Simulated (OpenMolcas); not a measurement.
# Ir⁵⁺ among point charges: CASSCF and CASPT2 levels and susceptibility, part 2 of 2

Aim: the splitting of the states of Ir⁵⁺ in the field of 6 point charges, its lowest levels with spin-orbit coupling and its magnetic susceptibility.

OpenMolcas 26.06; ANO-RCC-VTZP, DKH2, active space 4 electrons in 5 orbitals (5d), orbitals: per spin and parity. Surroundings: 6 point charges of -0.8 e arranged as a tetragonal octahedron (D4h), 2 Å from the ion, with the axial distance 1.760 Å. The steps go on from the part before.

### 7 CASPT2: IPEA 0.25, imaginary shift 0.1 (closed shells correlated: 5s 5p)

a.inp

```
>>> COPY JOB001 $Project.JobIph
&CASPT2
Multistate=5 1 2 3 4 5
NoMult
Frozen=14 16
IPEA=0.25
Imaginary=0.1
MaxIter=60
WThr=0.0 0.3 0.05
PrWF=0.5
NoMix
>>> COPY JOB002 $Project.JobIph
&CASPT2
Multistate=45 1 2 3 4 5 6 7 8 9 10 11 12 13 14 15 16 17 18 19 20 21 22
23 24 25 26 27 28 29 30 31 32 33 34 35 36 37 38 39 40 41 42 43 44 45
NoMult
Frozen=14 16
IPEA=0.25
Imaginary=0.1
MaxIter=60
WThr=0.0 0.3 0.05
PrWF=0.5
NoMix
>>> COPY JOB003 $Project.JobIph
&CASPT2
Multistate=50 1 2 3 4 5 6 7 8 9 10 11 12 13 14 15 16 17 18 19 20 21 22
23 24 25 26 27 28 29 30 31 32 33 34 35 36 37 38 39 40 41 42 43 44 45 46
47 48 49 50
NoMult
Frozen=14 16
IPEA=0.25
Imaginary=0.1
MaxIter=60
WThr=0.0 0.3 0.05
PrWF=0.5
NoMix
```

Run with:

```console
> OMP_NUM_THREADS=1 MOLCAS_MEM=1689 MOLCAS_PROJECT=a pymolcas a.inp > a.log
```

The program printed:

```text
Orbital specifications:
      -----------------------

      Symmetry species                           1   2
                                                ag  au
      Frozen orbitals                           14  16
      Inactive orbitals                          1   3
      Active orbitals                            5   0
      Secondary orbitals                        22  23
      Deleted orbitals                           0   0
      Number of basis functions                 42  42
Type of calculation                        SS-CASPT2
      Fock operator                              state-specific
      IPEA shift                                 0.25
      Real shift                                 0.00
      Imaginary shift                            0.10
      The input orbitals will be transformed to quasi-canonical
Reference energy:      -17811.8333443984
      E2 (Non-variational):      -0.2604299344
      Shift correction:          -0.0000678195
      E2 (Variational):          -0.2604977539
      Total energy:          -17812.0938421523
      Residual norm:              0.0000000325
      Reference weight:           0.96211
      Contributions to the CASPT2 correlation energy
      Active & Virtual Only:         -0.0317759754
      One Inactive Excited:          -0.1317468201
      Two Inactive Excited:          -0.0969071390
Reference energy:      -17811.8137435401
      E2 (Non-variational):      -0.2606120311
      Shift correction:          -0.0000678838
      E2 (Variational):          -0.2606799149
      Total energy:          -17812.0744234550
      Residual norm:              0.0000000549
      Reference weight:           0.96207
      Contributions to the CASPT2 correlation energy
      Active & Virtual Only:         -0.0317572518
      One Inactive Excited:          -0.1319747601
      Two Inactive Excited:          -0.0968800192
::    CASPT2 Root  1     Total energy: -17812.09384215
::    CASPT2 Root  2     Total energy: -17812.07442346
::    CASPT2 Root  3     Total energy: -17812.06868483
::    CASPT2 Root  4     Total energy: -17812.06868484
::    CASPT2 Root  5     Total energy: -17812.05909025
Orbital specifications:
      -----------------------

      Symmetry species                           1   2
                                                ag  au
      Frozen orbitals                           14  16
      Inactive orbitals                          1   3
      Active orbitals                            5   0
      Secondary orbitals                        22  23
      Deleted orbitals                           0   0
      Number of basis functions                 42  42
Type of calculation                        SS-CASPT2
      Fock operator                              state-specific
      IPEA shift                                 0.25
      Real shift                                 0.00
      Imaginary shift                            0.10
      The input orbitals will be transformed to quasi-canonical
Reference energy:      -17811.7483920156
      E2 (Non-variational):      -0.2676664083
      Shift correction:          -0.0000772777
      E2 (Variational):          -0.2677436860
      Total energy:          -17812.0161357016
      Residual norm:              0.0000004714
      Reference weight:           0.96022
      Contributions to the CASPT2 correlation energy
      Active & Virtual Only:         -0.0386478978
      One Inactive Excited:          -0.1323437249
      Two Inactive Excited:          -0.0966747855
Reference energy:      -17811.7440140287
      E2 (Non-variational):      -0.2682917699
      Shift correction:          -0.0000785156
      E2 (Variational):          -0.2683702855
      Total energy:          -17812.0123843142
      Residual norm:              0.0000005139
      Reference weight:           0.95991
      Contributions to the CASPT2 correlation energy
      Active & Virtual Only:         -0.0381145375
      One Inactive Excited:          -0.1345369385
      Two Inactive Excited:          -0.0956402939
::    CASPT2 Root  1     Total energy: -17812.01613570
::    CASPT2 Root  2     Total energy: -17812.01238431
::    CASPT2 Root  3     Total energy: -17812.01238430
::    CASPT2 Root  4     Total energy: -17812.00943100
::    CASPT2 Root  5     Total energy: -17812.00262337
::    CASPT2 Root  6     Total energy: -17812.00329478
::    CASPT2 Root  7     Total energy: -17812.00201602
::    CASPT2 Root  8     Total energy: -17812.00201602
::    CASPT2 Root  9     Total energy: -17811.99933724
::    CASPT2 Root 10     Total energy: -17811.99543367
::    CASPT2 Root 11     Total energy: -17811.99543367
::    CASPT2 Root 12     Total energy: -17811.99243559
::    CASPT2 Root 13     Total energy: -17811.99099269
::    CASPT2 Root 14     Total energy: -17811.98585678
::    CASPT2 Root 15     Total energy: -17811.98532634
::    CASPT2 Root 16     Total energy: -17811.98532634
::    CASPT2 Root 17     Total energy: -17811.98275627
::    CASPT2 Root 18     Total energy: -17811.98275626
::    CASPT2 Root 19     Total energy: -17811.97708326
::    CASPT2 Root 20     Total energy: -17811.97774137
::    CASPT2 Root 21     Total energy: -17811.97635545
::    CASPT2 Root 22     Total energy: -17811.97571413
::    CASPT2 Root 23     Total energy: -17811.97594518
::    CASPT2 Root 24     Total energy: -17811.97594518
::    CASPT2 Root 25     Total energy: -17811.97042423
::    CASPT2 Root 26     Total energy: -17811.97042423
::    CASPT2 Root 27     Total energy: -17811.96579963
::    CASPT2 Root 28     Total energy: -17811.96161556
::    CASPT2 Root 29     Total energy: -17811.96161556
::    CASPT2 Root 30     Total energy: -17811.95800663
Orbital specifications:
      -----------------------

      Symmetry species                           1   2
                                                ag  au
      Frozen orbitals                           14  16
      Inactive orbitals                          1   3
      Active orbitals                            5   0
      Secondary orbitals                        22  23
      Deleted orbitals                           0   0
      Number of basis functions                 42  42
Type of calculation                        SS-CASPT2
      Fock operator                              state-specific
      IPEA shift                                 0.25
      Real shift                                 0.00
      Imaginary shift                            0.10
      The input orbitals will be transformed to quasi-canonical
Reference energy:      -17811.7052952849
      E2 (Non-variational):      -0.2726200178
      Shift correction:          -0.0000786897
      E2 (Variational):          -0.2726987075
      Total energy:          -17811.9779939924
      Residual norm:              0.0000004438
      Reference weight:           0.95898
      Contributions to the CASPT2 correlation energy
      Active & Virtual Only:         -0.0395252947
      One Inactive Excited:          -0.1389730906
      Two Inactive Excited:          -0.0941216325
Reference energy:      -17811.7044754630
      E2 (Non-variational):      -0.2735688354
      Shift correction:          -0.0000817417
      E2 (Variational):          -0.2736505771
      Total energy:          -17811.9781260401
      Residual norm:              0.0000004605
      Reference weight:           0.95851
      Contributions to the CASPT2 correlation energy
      Active & Virtual Only:         -0.0395632199
      One Inactive Excited:          -0.1408903568
      Two Inactive Excited:          -0.0931152587
::    CASPT2 Root  1     Total energy: -17811.97799399
::    CASPT2 Root  2     Total energy: -17811.97812604
::    CASPT2 Root  3     Total energy: -17811.96963812
::    CASPT2 Root  4     Total energy: -17811.96963811
::    CASPT2 Root  5     Total energy: -17811.96987583
::    CASPT2 Root  6     Total energy: -17811.96713371
::    CASPT2 Root  7     Total energy: -17811.96198581
::    CASPT2 Root  8     Total energy: -17811.96174662
::    CASPT2 Root  9     Total energy: -17811.95736369
::    CASPT2 Root 10     Total energy: -17811.95736370
::    CASPT2 Root 11     Total energy: -17811.95368041
::    CASPT2 Root 12     Total energy: -17811.95368040
::    CASPT2 Root 13     Total energy: -17811.95575343
::    CASPT2 Root 14     Total energy: -17811.94782163
::    CASPT2 Root 15     Total energy: -17811.94496298
::    CASPT2 Root 16     Total energy: -17811.94496299
::    CASPT2 Root 17     Total energy: -17811.94317322
::    CASPT2 Root 18     Total energy: -17811.94450760
::    CASPT2 Root 19     Total energy: -17811.94532635
::    CASPT2 Root 20     Total energy: -17811.92751330
::    CASPT2 Root 21     Total energy: -17811.92751334
::    CASPT2 Root 22     Total energy: -17811.92820990
::    CASPT2 Root 23     Total energy: -17811.92042412
::    CASPT2 Root 24     Total energy: -17811.92828868
::    CASPT2 Root 25     Total energy: -17811.92599515
::    CASPT2 Root 26     Total energy: -17811.92165937
::    CASPT2 Root 27     Total energy: -17811.92165936
::    CASPT2 Root 28     Total energy: -17811.90942270
::    CASPT2 Root 29     Total energy: -17811.91710128
::    CASPT2 Root 30     Total energy: -17811.91710121
```

Time for this run: 18 s (1 thread of Arm Neoverse V1, shared host).

SS-CASPT2: lowest energy less the reference's lowest, -0.2605 hartree; reference weights 0.948 to 0.962.

States without spin-orbit coupling:

```
state  degeneracy  E (cm-1)  free-ion L (%)
  5A1           1         0         D (100)
  5B1           1      4262         D (100)
   5E           2      5521         D (100)
  5B2           1      7627         D (100)
  3A2           1     17055          H (59)
   3E           2     17878          H (74)
  3A1           1     18526          H (86)
  3B2           1     19873          H (54)
  3B1           1     20020          H (84)
   3E           2     20154          P (45)
  3A2           1     20741          H (50)
   3E           2     21598          H (69)
  3B1           1     22256          F (82)
  3A1           1     22573          G (91)
  3A2           1     23700          H (56)
   3E           2     23816          H (67)
   3E           2     24381          F (54)
  1B1           1     25397          I (92)
  1B2           1     25426          I (80)
  3A1           1     25481          G (80)
  3B2           1     25626          F (53)
  3B1           1     25785          G (99)
   3E           2     25875          F (44)
  3A2           1     25926          G (78)
```

With spin-orbit coupling:

| E (cm-1) | Degeneracy | Label | 2S+1 | g |
| --- | --- | --- | --- | --- |
| 0 | 1 | A1 | 5 |  |
| 5040 | 2 | E | 5 | 0.00 0.00 3.50 |
| 7330 | 1 | A2 | 5 |  |
| 9070 | 1 | B1 | 5 |  |
| 9250 | 1 | B2 | 5 |  |
| 10300 | 1 | A1 | 5 |  |
| 11760 | 2 | E | 5 | 0.00 0.00 1.25 |
| 13400 | 1 | B1 | 5 |  |
| 14440 | 2 | E | 5 | 0.00 0.00 4.33 |
| 14640 | 1 | B2 | 5 |  |
| 15490 | 1 | A2 | 5 |  |
| 15510 | 2 | E | 5 | 0.00 0.00 7.74 |
| 16370 | 1 | A1 | 5 |  |
| 16800 | 1 | B1 | 5 |  |
| 16850 | 2 | E | 5 | 0.00 0.00 2.58 |
| 17640 | 2 | E | 5 | 0.00 0.00 3.43 |
| 17700 | 1 | A1 | 5 |  |
| 17860 | 1 | A2 | 5 |  |
| 17980 | 1 | B2 | 5 |  |
| 21750 | 1 | A1 | 3 |  |
| 23680 | 1 | B2 | 3 |  |
| 23890 | 2 | E | 3 | 0.00 0.00 4.44 |
| 24220 | 1 | B1 | 3 |  |
| 24700 | 1 | A1 | 3 |  |

Powder χT (cm³ K/mol): 0.00 at 2 K, 0.00 at 5 K, 0.00 at 10 K, 0.00 at 20 K, 0.01 at 50 K, 0.02 at 100 K, 0.03 at 150 K, 0.03 at 200 K, 0.04 at 250 K, 0.05 at 300 K.

### 8 The methods side by side

A. CASSCF
B. SS-CASPT2, IPEA 0.25, imaginary shift 0.1 (closed shells correlated: 5s 5p)

```
method  ground state  first state of that spin (cm-1)  first gap with spin-orbit (cm-1)  χT at 300 K
     A           5A1                         5B1 4302                            4417.9         0.06
     B           5A1                         5B1 4262                            5037.4         0.05
```

### 9 Results

The summary covers parts 1 to 2.

```
                                            quantity                                                                        value
                                              method  SS-CASPT2, IPEA 0.25, imaginary shift 0.1 (closed shells correlated: 5s 5p)
                              spin-free ground state                                              5A1, 1-fold in its orbital part
first state of the same spin within the active space                                                             5B1 at 4260 cm⁻¹
                                        lowest level                                                                    1-fold A1
                                          next level                                                                  5037.4 cm⁻¹
                                         χT at 300 K                                                               0.05 cm³ K/mol
                           effective moment at 300 K                                                                      0.63 μB
```

Cost by method:

```
                                              method  time of its own steps  time with the reference
                                           A. CASSCF                   26 s                     26 s
B. SS-CASPT2, IPEA 0.25, imaginary shift 0.1, +5s 5p                   18 s                     44 s
```

Times are of one thread on a shared host.

In words: The spin-free ground state (5A1) comes to 100 % from free-ion D terms and keeps the highest spin of the shell. χT at 300 K is 0.05, against 3.01 cm³ K/mol for the spin alone, so spin-orbit coupling lowers it. An active space of the d shell alone favours high spin; real ions in strong fields can be low spin. The field of point charges can differ much from that of real complexes. With metal d orbitals alone active, the gaps between spin states are rough; where two lie within a few thousand cm-1, their order is open. Point charges carry no covalency, so the field is a model and not that of real ligands.
